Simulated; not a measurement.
# ZrS3: properties of a relaxed candidate, part 2 of 3

The task, for ZrS3: compute bands, density of states and charges, tighten the relaxation and compute its phonons.

DFT PBE, scalar-relativistic, plane waves, PAW. The steps go on from the part before.

## (3) A stricter relaxation, on the response runs' mesh and smearing

The input, input.yaml:

```yaml
crystal:
  lattice:
    - [5.1938574792, 0.0, 0.0346253247]
    - [0.0, 3.6497056315, 0.0]
    - [-1.1307597659, 0.0, 9.7843653711]
  atoms:
    - { symbol: Zr, position: [0.2791058128, 0.75, 0.641373995] }
    - { symbol: Zr, position: [0.7208941872, 0.25, 0.358626005] }
    - { symbol: S, position: [0.8889603059, 0.75, 0.1983798703] }
    - { symbol: S, position: [0.1110396941, 0.25, 0.8016201297] }
    - { symbol: S, position: [0.2396615386, 0.25, 0.4501796978] }
    - { symbol: S, position: [0.7603384614, 0.75, 0.5498203022] }
    - { symbol: S, position: [0.5121734278, 0.25, 0.8022391185] }
    - { symbol: S, position: [0.4878265722, 0.75, 0.1977608815] }
basis:
  ecutwfc: 420
kpoints:
  mp_grid: { grid: [6, 8, 4] }
hamiltonian:
  xc: pbe
scf:
  occupations: { method: fixed }
output:
  forces: true
  stress: true
  eigenvalues: true
relax:
  adjacent_minimum: "off"
  f_tol: 0.001
  max_steps: 60
  cell: { stress_tol: 0.01 }
```

Launch:

```sh
dft run input.yaml --threads 1 --pin off --max-ram 2560MiB --backend cpu --events-out ev --progress --plain --runs-dir out
```

Standard output:

```text
Warning: RAYON_NUM_THREADS=1 ignored (pool sized by the plan → 1); use --threads N
Engine: dft, x86_64-unknown-linux-gnu
Pseudopotentials: kind: paw
Pseudopotential: Zr, paw, valence charge 12, recommended cutoff 420 eV (normal), Zr.paw
Pseudopotential: S, paw, valence charge 6, recommended cutoff 420 eV (normal), S.paw
Functional definition: PBE
  parameter kappa = 0.804
  parameter beta = 0.06672455060314922
  exchange = pbe_x(kappa = kappa, mu = beta*pi^2/3)
  correlation = pbe_c(beta = beta)
Crystal: 8 atoms, lattice volume = 185.616 Å³
Basis set: ecut = 420 eV, 3631 PW (Γ), exchange–correlation on 72×50×144 points (8 copies of the dense FFT grid, shifted against one another)
Bands: 38, of which v1, the nominal top of the filled ones, is band 30 counted from 1 (29 counted from 0)
Symmetry: 4 space group operations
Space group: P21/m (ITA 11), of the structure as read, at distance tolerance 5.7e-5 Å
k-points: 70 of 192
Non-local potential: Zr, projectors of the file, l = 0: 3, l = 1: 2, l = 2: 2, l = 3: 2
Non-local potential: S, projectors of the file, l = 0: 2, l = 1: 2, l = 2: 2
PAW form: soft (Blöchl's): semilocal exchange-correlation on the pseudo side does not see the compensation charge
PAW one-centre angular grid: Zr, 590 points (default); XC on 64 Gauss nodes
PAW one-centre angular grid: S, 110 points (default); XC on 64 Gauss nodes
Initial density: superposition of atomic densities (neutral atoms: chi_scale 0, normalization atom), corrected by the library's trained network
Initial wavefunctions: pseudopotential atomic-orbital guess
Functional: x = pbe(κ = 0.804, μ = 0.2195149727645171), c = pbe(β = 0.06672455060314922)
SCF iter   1: F=—  HF=-13789.914461 eV  |F-HF|=—  |Δ(HF+E_count)|=         —  Δρ=4.26e-3  dr2=7.10e-2  ethr=1.77e-3  ⟨swp⟩=5.0  Hψ=9893  notcnv=0  defer=397
preconditioner: auto → Resta (q_TF=auto, 2.260 Å⁻¹)  ε∞=5.7  [insulator: Δε(μ)=1.147 eV  Ē_g=8.356 eV  n_scr=40 (ndim 8)  ℏωp=18.1 eV  f_vac=0.103  ε∞_Penn≈5.7]
SCF iter   2: F=—  HF=-13789.909113 eV  |F-HF|=—  |Δ(HF+E_count)|=   5.35e-3  Δρ=2.15e-3  dr2=8.87e-3  ethr=1.18e-4  ⟨swp⟩=2.1  Hψ=3428  notcnv=0  defer=420
SCF iter   3: F=—  HF=-13789.911174 eV  |F-HF|=—  |Δ(HF+E_count)|=   2.06e-3  Δρ=8.10e-4  dr2=1.57e-3  ethr=1.48e-5  ⟨swp⟩=2.4  Hψ=3905  notcnv=0  defer=420
SCF iter   4: F=—  HF=-13789.911596 eV  |F-HF|=—  |Δ(HF+E_count)|=   4.22e-4  Δρ=1.84e-4  dr2=1.25e-4  ethr=2.61e-6  ⟨swp⟩=2.0  Hψ=3727  notcnv=0  defer=420
SCF iter   5: F=—  HF=-13789.911627 eV  |F-HF|=—  |Δ(HF+E_count)|=   3.12e-5  Δρ=7.68e-5  dr2=1.92e-5  ethr=2.08e-7  ⟨swp⟩=2.0  Hψ=3590  notcnv=0  defer=287
SCF iter   6: F=—  HF=-13789.911532 eV  |F-HF|=—  |Δ(HF+E_count)|=   9.50e-5  Δρ=2.21e-5  dr2=1.69e-6  ethr=3.20e-8  ⟨swp⟩=2.0  Hψ=3663  notcnv=0  defer=182
SCF iter   7: F=-13789.911534 eV  HF=-13789.911534 eV  |F-HF|=1.48e-7  |Δ(HF+E_count)|=   2.09e-6  Δρ=5.58e-6  dr2=9.77e-8  ethr=1.67e-10  ⟨swp⟩=11.9  Hψ=15191  notcnv=0
SCF 1 converged in 7 iterations: F = -13789.911534 eV  dr2 = 9.77e-8
relax step   1: F+E_penalty+E_count = -13789.91153414 eV  Δ(F+E_penalty+E_count) = +0.000e0 eV  max|allowed force component| = 7.194e-3 eV/Å  Δτ_max = 0.0000 Å  P = +0.020 GPa  Ω = 185.616 Å³  (7 SCF iters, dr2 threshold 1.00e-7 eV, accepted)
Crystal: 8 atoms, lattice volume = 185.876 Å³
Basis set: ecut = 420 eV, 3635 PW (Γ), exchange–correlation on 72×50×144 points (8 copies of the dense FFT grid, shifted against one another)
Initial density: handed on by an earlier stage of this run
Initial wavefunctions: those handed on with the density
iter 1 solved again at ethr=6.13e-7 eV; its pass at ethr=3.10e-3 eV (dr2=3.68e-4 eV) is discarded
SCF iter   1: F=—  HF=-13789.911660 eV  |F-HF|=—  |Δ(HF+E_count)|=         —  Δρ=4.23e-4  dr2=3.31e-4  ethr=6.13e-7  ⟨swp⟩=2.6  Hψ=9631  notcnv=0  defer=420
preconditioner: auto → Resta (q_TF=auto, 2.260 Å⁻¹)  ε∞=5.7  [insulator: Δε(μ)=1.149 eV  Ē_g=8.367 eV  n_scr=40 (ndim 8)  ℏωp=18.1 eV  f_vac=0.107  ε∞_Penn≈5.7]
SCF iter   2: F=—  HF=-13789.911600 eV  |F-HF|=—  |Δ(HF+E_count)|=   6.02e-5  Δρ=2.14e-4  dr2=6.29e-5  ethr=5.51e-7  ⟨swp⟩=2.1  Hψ=3544  notcnv=0  defer=182
SCF iter   3: F=—  HF=-13789.911467 eV  |F-HF|=—  |Δ(HF+E_count)|=   1.33e-4  Δρ=5.03e-5  dr2=8.66e-6  ethr=1.05e-7  ⟨swp⟩=2.0  Hψ=3709  notcnv=0  defer=182
SCF iter   4: F=—  HF=-13789.911466 eV  |F-HF|=—  |Δ(HF+E_count)|=   5.24e-7  Δρ=1.80e-5  dr2=9.23e-7  ethr=1.44e-8  ⟨swp⟩=2.0  Hψ=3433  notcnv=0  defer=182
SCF iter   5: F=—  HF=-13789.911466 eV  |F-HF|=—  |Δ(HF+E_count)|=   7.89e-7  Δρ=5.29e-6  dr2=1.25e-7  ethr=1.54e-9  ⟨swp⟩=2.0  Hψ=3733  notcnv=0  defer=182
SCF iter   6: F=—  HF=-13789.911466 eV  |F-HF|=—  |Δ(HF+E_count)|=   4.85e-8  Δρ=2.13e-6  dr2=1.70e-8  ethr=2.08e-10  ⟨swp⟩=2.0  Hψ=3598  notcnv=0  defer=182
SCF iter   7: F=-13789.911466 eV  HF=-13789.911466 eV  |F-HF|=8.19e-10  |Δ(HF+E_count)|=   9.09e-9  Δρ=4.80e-7  dr2=7.46e-10  ethr=5.39e-12  ⟨swp⟩=10.9  Hψ=14349  notcnv=0
SCF 2 converged in 7 iterations: F = -13789.911466 eV  dr2 = 7.46e-10
relax step   2: F+E_penalty+E_count = -13789.91146572 eV  Δ(F+E_penalty+E_count) = +6.842e-5 eV  max|allowed force component| = 1.677e-2 eV/Å  Δτ_max = 0.0055 Å  P = +0.013 GPa  Ω = 185.876 Å³  energy of the carried Pulay correction = -2.071e-5 eV  (7 SCF iters, dr2 threshold 3.23e-9 eV, rejected (line search))
Crystal: 8 atoms, lattice volume = 185.773 Å³
iter 1 solved again at ethr=1.59e-7 eV; its pass at ethr=3.10e-3 eV (dr2=9.55e-5 eV) is discarded
SCF iter   1: F=—  HF=-13789.911689 eV  |F-HF|=—  |Δ(HF+E_count)|=         —  Δρ=2.33e-4  dr2=8.66e-5  ethr=1.59e-7  ⟨swp⟩=2.5  Hψ=9652  notcnv=0  defer=336
preconditioner: auto → Resta (q_TF=auto, 2.260 Å⁻¹)  ε∞=5.7  [insulator: Δε(μ)=1.144 eV  Ē_g=8.366 eV  n_scr=40 (ndim 8)  ℏωp=18.1 eV  f_vac=0.106  ε∞_Penn≈5.7]
SCF iter   2: F=—  HF=-13789.911557 eV  |F-HF|=—  |Δ(HF+E_count)|=   1.32e-4  Δρ=1.17e-4  dr2=1.79e-5  ethr=1.44e-7  ⟨swp⟩=2.6  Hψ=3710  notcnv=0  defer=182
SCF iter   3: F=—  HF=-13789.911554 eV  |F-HF|=—  |Δ(HF+E_count)|=   3.15e-6  Δρ=2.36e-5  dr2=1.49e-6  ethr=2.98e-8  ⟨swp⟩=2.0  Hψ=3673  notcnv=0  defer=182
SCF iter   4: F=—  HF=-13789.911554 eV  |F-HF|=—  |Δ(HF+E_count)|=   5.48e-8  Δρ=8.60e-6  dr2=2.51e-7  ethr=2.48e-9  ⟨swp⟩=2.0  Hψ=3570  notcnv=0  defer=182
SCF iter   5: F=—  HF=-13789.911554 eV  |F-HF|=—  |Δ(HF+E_count)|=   2.49e-8  Δρ=3.01e-6  dr2=4.48e-8  ethr=4.18e-10  ⟨swp⟩=2.0  Hψ=3568  notcnv=0  defer=182
SCF iter   6: F=—  HF=-13789.911554 eV  |F-HF|=—  |Δ(HF+E_count)|=   1.13e-8  Δρ=1.09e-6  dr2=4.49e-9  ethr=7.46e-11  ⟨swp⟩=2.0  Hψ=3523  notcnv=0  defer=182
SCF iter   7: F=—  HF=-13789.911554 eV  |F-HF|=—  |Δ(HF+E_count)|=   3.71e-9  Δρ=2.57e-7  dr2=2.27e-10  ethr=7.49e-12  ⟨swp⟩=2.0  Hψ=3828  notcnv=0  defer=182
SCF iter   8: F=—  HF=-13789.911554 eV  |F-HF|=—  |Δ(HF+E_count)|=  3.02e-10  Δρ=5.86e-8  dr2=9.83e-12  ethr=1.00e-12  ⟨swp⟩=2.0  Hψ=3545  notcnv=0  defer=182
SCF iter   9: F=-13789.911554 eV  HF=-13789.911554 eV  |F-HF|=5.46e-12  |Δ(HF+E_count)|=  1.64e-11  Δρ=1.66e-8  dr2=8.04e-13  ethr=1.00e-12  ⟨swp⟩=11.3  Hψ=15877  notcnv=0
SCF 3 converged in 9 iterations: F = -13789.911554 eV  dr2 = 8.04e-13
relax step   3: F+E_penalty+E_count = -13789.91155384 eV  Δ(F+E_penalty+E_count) = -1.970e-5 eV  max|allowed force component| = 1.963e-3 eV/Å  Δτ_max = 0.0027 Å  P = +0.010 GPa  Ω = 185.773 Å³  energy of the carried Pulay correction = -1.247e-5 eV  (9 SCF iters, accepted)
[... from here on, the SCF cycles and remarks between the steps are left out ...]
relax step   4: F+E_penalty+E_count = -13789.91157559 eV  Δ(F+E_penalty+E_count) = -2.175e-5 eV  max|allowed force component| = 3.828e-3 eV/Å  Δτ_max = 0.0058 Å  P = +0.007 GPa  Ω = 186.074 Å³  energy of the carried Pulay correction = -3.643e-5 eV  (7 SCF iters, dr2 threshold 1.20e-9 eV, accepted)
relax step   5: F+E_penalty+E_count = -13789.91156904 eV  Δ(F+E_penalty+E_count) = +6.555e-6 eV  max|allowed force component| = 4.755e-3 eV/Å  Δτ_max = 0.0150 Å  P = +0.002 GPa  Ω = 186.830 Å³  energy of the carried Pulay correction = -9.629e-5 eV  (8 SCF iters, dr2 threshold 9.16e-10 eV, accepted)
relax step   6: F+E_penalty+E_count = -13789.91156423 eV  Δ(F+E_penalty+E_count) = +4.810e-6 eV  max|allowed force component| = 3.347e-3 eV/Å  Δτ_max = 0.0026 Å  P = +0.001 GPa  Ω = 186.936 Å³  energy of the carried Pulay correction = -1.047e-4 eV  (7 SCF iters, dr2 threshold 1.41e-9 eV, accepted)
relax step   7: F+E_penalty+E_count = -13789.91156173 eV  Δ(F+E_penalty+E_count) = +2.495e-6 eV  max|allowed force component| = 4.817e-4 eV/Å  Δτ_max = 0.0033 Å  P = -0.001 GPa  Ω = 187.023 Å³  energy of the carried Pulay correction = -1.115e-4 eV  (7 SCF iters, dr2 threshold 7.00e-10 eV, accepted)
relax step   8: F+E_penalty+E_count = -13789.91156504 eV  Δ(F+E_penalty+E_count) = -3.314e-6 eV  max|allowed force component| = 3.169e-3 eV/Å  Δτ_max = 0.0041 Å  P = -0.003 GPa  Ω = 187.055 Å³  energy of the carried Pulay correction = -1.141e-4 eV  (9 SCF iters, accepted)
relax step   9: F+E_penalty+E_count = -13789.91157178 eV  Δ(F+E_penalty+E_count) = -6.740e-6 eV  max|allowed force component| = 7.674e-3 eV/Å  Δτ_max = 0.0096 Å  P = -0.008 GPa  Ω = 187.040 Å³  energy of the carried Pulay correction = -1.129e-4 eV  (8 SCF iters, dr2 threshold 6.27e-10 eV, accepted)
relax step  10: F+E_penalty+E_count = -13789.91143589 eV  Δ(F+E_penalty+E_count) = +1.359e-4 eV  max|allowed force component| = 2.375e-2 eV/Å  Δτ_max = 0.0475 Å  P = -0.020 GPa  Ω = 186.973 Å³  energy of the carried Pulay correction = -1.076e-4 eV  (8 SCF iters, dr2 threshold 3.68e-9 eV, rejected (line search))
relax step  11: F+E_penalty+E_count = -13789.91158530 eV  Δ(F+E_penalty+E_count) = -1.352e-5 eV  max|allowed force component| = 7.541e-3 eV/Å  Δτ_max = 0.0120 Å  P = -0.003 GPa  Ω = 186.983 Å³  energy of the carried Pulay correction = -1.084e-4 eV  (11 SCF iters, accepted)
relax step  12: F+E_penalty+E_count = -13789.91155255 eV  Δ(F+E_penalty+E_count) = +3.275e-5 eV  max|allowed force component| = 9.544e-3 eV/Å  Δτ_max = 0.0112 Å  P = -0.010 GPa  Ω = 186.786 Å³  energy of the carried Pulay correction = -9.283e-5 eV  (7 SCF iters, dr2 threshold 3.55e-9 eV, rejected (line search))
relax step  13: F+E_penalty+E_count = -13789.91158479 eV  Δ(F+E_penalty+E_count) = +5.082e-7 eV  max|allowed force component| = 6.122e-3 eV/Å  Δτ_max = 0.0034 Å  P = -0.002 GPa  Ω = 186.921 Å³  energy of the carried Pulay correction = -1.035e-4 eV  (10 SCF iters, rejected (line search))
relax step  14: F+E_penalty+E_count = -13789.91159949 eV  Δ(F+E_penalty+E_count) = -1.419e-5 eV  max|allowed force component| = 1.276e-3 eV/Å  Δτ_max = 0.0023 Å  P = -0.003 GPa  Ω = 186.919 Å³  energy of the carried Pulay correction = -1.034e-4 eV  (9 SCF iters, accepted)
relax step  15: F+E_penalty+E_count = -13789.91160105 eV  Δ(F+E_penalty+E_count) = -1.560e-6 eV  max|allowed force component| = 5.469e-4 eV/Å  Δτ_max = 0.0009 Å  P = -0.001 GPa  Ω = 186.916 Å³  energy of the carried Pulay correction = -1.031e-4 eV  (6 SCF iters, dr2 threshold 1.02e-10 eV, accepted)
Initial wavefunctions: pseudopotential atomic-orbital guess (no wavefunctions were taken with the density)
iter 1 solved again at ethr=1.46e-7 eV; its pass at ethr=3.10e-3 eV (dr2=8.77e-5 eV) is discarded
SCF iter   1: F=—  HF=-13789.911929 eV  |F-HF|=—  |Δ(HF+E_count)|=         —  Δρ=1.15e-5  dr2=2.79e-8  ethr=1.46e-7  ⟨swp⟩=3.1  Hψ=17453  notcnv=0  defer=420
eigensolver tolerance schedule: the retry pair's looser diagonalisation over-reported the residual by 3140.31 of it (diagonalisation noise at 0.17 of the residual, at the tolerance the schedule requests for it); recorded, not acted on — ethr = c·dr2/N_el stays at c = 1.0e-1
preconditioner: auto → Resta (q_TF=auto, 2.258 Å⁻¹)  ε∞=5.6  [insulator: Δε(μ)=1.140 eV  Ē_g=8.373 eV  n_scr=40 (ndim 8)  ℏωp=18.0 eV  f_vac=0.112  ε∞_Penn≈5.6]
SCF iter   2: F=—  HF=-13789.911721 eV  |F-HF|=—  |Δ(HF+E_count)|=   2.08e-4  Δρ=5.91e-6  dr2=8.54e-9  ethr=4.65e-11  ⟨swp⟩=3.0  Hψ=5728  notcnv=0  defer=399
SCF iter   3: F=—  HF=-13789.911721 eV  |F-HF|=—  |Δ(HF+E_count)|=   5.19e-7  Δρ=2.40e-6  dr2=1.12e-9  ethr=1.42e-11  ⟨swp⟩=2.0  Hψ=3596  notcnv=0  defer=399
SCF iter   4: F=—  HF=-13789.911721 eV  |F-HF|=—  |Δ(HF+E_count)|=   9.44e-8  Δρ=1.97e-7  dr2=8.30e-11  ethr=1.87e-12  ⟨swp⟩=2.0  Hψ=4579  notcnv=0  defer=399
SCF iter   5: F=—  HF=-13789.911721 eV  |F-HF|=—  |Δ(HF+E_count)|=  7.28e-12  Δρ=7.39e-8  dr2=1.20e-11  ethr=1.00e-12  ⟨swp⟩=1.2  Hψ=2492  notcnv=0  defer=399
SCF iter   6: F=-13789.911721 eV  HF=-13789.911721 eV  |F-HF|=1.82e-12  |Δ(HF+E_count)|=  7.28e-12  Δρ=2.42e-8  dr2=1.31e-12  ethr=1.00e-12  ⟨swp⟩=13.9  Hψ=15734  notcnv=0
SCF 16 converged in 6 iterations: F = -13789.911721 eV  dr2 = 1.31e-12
relax step  16: F+E_penalty+E_count = -13789.91172129 eV  Δ(F+E_penalty+E_count) = -1.202e-4 eV  max|allowed force component| = 5.814e-4 eV/Å  Δτ_max = 0.0000 Å  P = -0.001 GPa  Ω = 186.916 Å³  stress off target by 3.26e-3 GPa  SCF on the basis re-selected at this cell (its energy is not comparable with the rows above)  (6 SCF iters)
basis re-selected at this cell: Δ(F+E_penalty+E_count) = -1.202e-4 eV, ΔP = +0.001 GPa vs the last step (what re-selecting the basis moved, of the pressure what is left beyond the Pulay correction that the steps carried, after the strain that the cell walked since its last selection, with what the two solves' SCF thresholds leave and, on support functions, any second-order correction that the steps lacked; it is no measure of the basis error at this ecutwfc). This SCF's stress stands 3.26e-3 GPa from its target on what of the cell is left free (relax.cell.stress_tol is 1.00e-2 GPa) and its largest allowed force component is 5.81e-4 eV/Å (relax.f_tol is 1.00e-3 eV/Å): within both
SCF converged after 6 iterations
Free energy (F): -13789.911721 eV
Harris-Foulkes:  -13789.911721 eV  (|F-HF|=1.82e-12)
Internal energy: -13789.911721 eV  (E = F + TS)
E sigma→0 (E₀):  -13789.911721 eV
Fermi energy:    5.951985 eV
--- Per-component energies (eV) ---
  E_band       = -383.445012
  E_kinetic    = 1306.598646
  E_local      = -3991.794930  (includes V_loc(G=0)·N_el)
  E_nonlocal   = 327.698709
  E_hartree    = 1535.585771
  E_xc         = -907.686602
  E_vxc        = -908.577224  (∫ρ·V_xc dr)
  E_paw        = -9508.350293  (= ΣΔE_a)
  E_vpaw       = -188.541792  (= ΣTr[D̂ρ^β])
  E_aug_tail   = 0.000058  (compensation charges beyond the density's cutoff)
  E_ewald      = -2551.963080
  E_smearing   = -0.000000  (= −TS)
  E_closure    = -0.000000  (closes the sum)
  Σ components = -13789.911721   (vs F -13789.911721, Δ=0.00e0)
--- Forces (eV/Å), atoms counted from 1 ---
  atom   1  Zr     0.00009559    -0.00000000    -0.00026826
  atom   2  Zr    -0.00009559     0.00000000     0.00026826
  atom   3  S     -0.00051714     0.00000000    -0.00003329
  atom   4  S      0.00051714    -0.00000000     0.00003329
  atom   5  S      0.00037064    -0.00000000    -0.00013056
  atom   6  S     -0.00037064     0.00000000     0.00013056
  atom   7  S     -0.00058140     0.00000000    -0.00004532
  atom   8  S      0.00058140    -0.00000000     0.00004532
  max |Σ_I F_I| component: 2.71e-20 eV/Å
--- Stress (GPa, compression-positive) ---
       -0.003187       0.000000       0.000444
        0.000000       0.000867      -0.000000
        0.000444      -0.000000      -0.000431
  P = ⅓ Tr σ = -0.0009 GPa (-0.009 kbar)
--- Band table (eV; the first three rows and the last of 70) ---
  k-point 0: bands = ["-42.6721", "-42.6692", "-20.8280", "-20.7883", "-20.6787", "-20.6686", "-20.6125", "-20.5854", "-8.7814", "-8.6631", "-6.2957", "-5.2349", "-4.0211", "-4.0044", "0.5079", "0.7365", "1.3490", "1.8223", "2.0196", "2.6138", "2.6682", "3.7572", "4.1281", "4.9503", "5.4859", "5.5229", "5.5541", "5.6441", "5.8416", "5.9520", "7.1940", "7.5648", "9.3140", "9.4176", "9.6774", "9.9340", "10.0799", "10.1274"]
  k-point 1: bands = ["-42.6721", "-42.6692", "-20.8280", "-20.7883", "-20.6787", "-20.6686", "-20.6125", "-20.5854", "-8.7687", "-8.6770", "-6.2935", "-5.2349", "-4.0227", "-4.0028", "0.5282", "0.7440", "1.2076", "1.8226", "2.1686", "2.6208", "2.6598", "3.7910", "4.1329", "4.8555", "5.4103", "5.5264", "5.6401", "5.6460", "5.8356", "5.9371", "7.1346", "7.6371", "9.3056", "9.4246", "9.6499", "9.9320", "10.0721", "10.1214"]
  k-point 2: bands = ["-42.6721", "-42.6692", "-20.8280", "-20.7883", "-20.6787", "-20.6686", "-20.6125", "-20.5854", "-8.7502", "-8.6968", "-6.2914", "-5.2349", "-4.0242", "-4.0013", "0.5546", "0.7509", "1.0916", "1.8229", "2.2868", "2.6349", "2.6444", "3.8376", "4.1376", "4.7467", "5.3745", "5.5301", "5.6359", "5.7024", "5.8297", "5.9186", "7.0923", "7.6927", "9.2970", "9.4319", "9.6285", "9.9276", "10.0640", "10.1017"]
  k-point 69: bands = ["-42.6599", "-42.6599", "-20.8884", "-20.8884", "-20.7597", "-20.7597", "-20.5831", "-20.5831", "-8.2798", "-8.2798", "-5.4143", "-5.4143", "-4.5366", "-4.5366", "1.1468", "1.1468", "2.3644", "2.3644", "2.8129", "2.8129", "2.9047", "2.9047", "3.1640", "3.1640", "4.1699", "4.1699", "4.5233", "4.5233", "5.0321", "5.0321", "7.8547", "7.8547", "9.2309", "9.2309", "9.4588", "9.4588", "10.0882", "10.0882"]
--- Relaxed structure (15 steps of the walk, 11 accepted, 1 SCFs on fresh bases) ---
  F+E_penalty+E_count = -13789.91172129 eV   max|allowed force component| = 5.814e-4 eV/Å   (the final SCF, on the basis selected at the relaxed cell)
  cell:  # Å, volume = 186.9159 Å³
    - [5.193625889787282, 2.5955317045017675e-33, 0.07370951512543061]
    - [1.852200332606369e-33, 3.6501072559959034, -1.8329486485874158e-33]
    - [-1.0574843487918442, -5.48274812567129e-33, 9.844835508943257]
  atoms:
    - { symbol: Zr, position: [0.27480578456009297, 0.7500000000000001, 0.6403871552756926] }
    - { symbol: Zr, position: [0.7251942154399071, 0.25000000000000006, 0.3596128447243075] }
    - { symbol: S, position: [0.8979423600443972, 0.7500000000000001, 0.20040077419707486] }
    - { symbol: S, position: [0.10205763995560235, 0.25000000000000006, 0.7995992258029252] }
    - { symbol: S, position: [0.24129070713520911, 0.25000000000000006, 0.4504998034502146] }
    - { symbol: S, position: [0.7587092928647912, 0.7500000000000001, 0.5495001965497855] }
    - { symbol: S, position: [0.5031924611021522, 0.25000000000000006, 0.8001294054515288] }
    - { symbol: S, position: [0.4968075388978478, 0.7500000000000001, 0.19987059454847156] }
```

Wall time 18 min (1 thread of Intel Xeon at 2.50GHz (Skylake/Cascade Lake), shared host); peak memory 0.67 GiB.

Step by step:

| step | E - E(step 1) (eV/cell) | largest force component (eV/Å) | pressure (GPa) | volume (Å³) |
| --- | --- | --- | --- | --- |
| 1 | 0.0000 | 0.0072 | 0.02 | 185.62 |
| 2 | 0.0001 | 0.0168 | 0.01 | 185.88 |
| 3 | 0.0000 | 0.0020 | 0.01 | 185.77 |
| 4 | 0.0000 | 0.0038 | 0.01 | 186.07 |
| 5 | 0.0000 | 0.0048 | 0.00 | 186.83 |
| 6 | 0.0000 | 0.0033 | 0.00 | 186.94 |
| 7 | 0.0000 | 0.0005 | 0.00 | 187.02 |
| 8 | 0.0000 | 0.0032 | 0.00 | 187.05 |
| 9 | 0.0000 | 0.0077 | -0.01 | 187.04 |
| 10 | 0.0001 | 0.0238 | -0.02 | 186.97 |
| 11 | -0.0001 | 0.0075 | 0.00 | 186.98 |
| 12 | 0.0000 | 0.0095 | -0.01 | 186.79 |
| 13 | -0.0001 | 0.0061 | 0.00 | 186.92 |
| 14 | -0.0001 | 0.0013 | 0.00 | 186.92 |
| 15 | -0.0001 | 0.0005 | 0.00 | 186.92 |
| 16 | -0.0002 | 0.0006 | 0.00 | 186.92 |

Step 1 is the start. Step 16 repeats the geometry before it on a plane-wave basis chosen anew for that cell, so its energy need not be comparable with the rows above. Steps 2, 10, 12, 13 were tried and not accepted.

|  | before | after | change |
| --- | --- | --- | --- |
| a (Å) | 5.194 | 5.194 | 0.0 % |
| b (Å) | 3.650 | 3.650 | 0.0 % |
| c (Å) | 9.849 | 9.901 | +0.5 % |
| β (°) | 96.21 | 95.32 | -0.9 % |
| volume (Å³/atom) | 23.20 | 23.36 | +0.7 % |
| shortest distance (Å) | 2.083 | 2.083 | 0.0 % |
| space group (0.01 Å) | P2_1/m | P2_1/m | same |

The run keeps the 4 symmetry operations of the start, so it could not have lowered the symmetry.

(Part 2 of 3 ends here.)
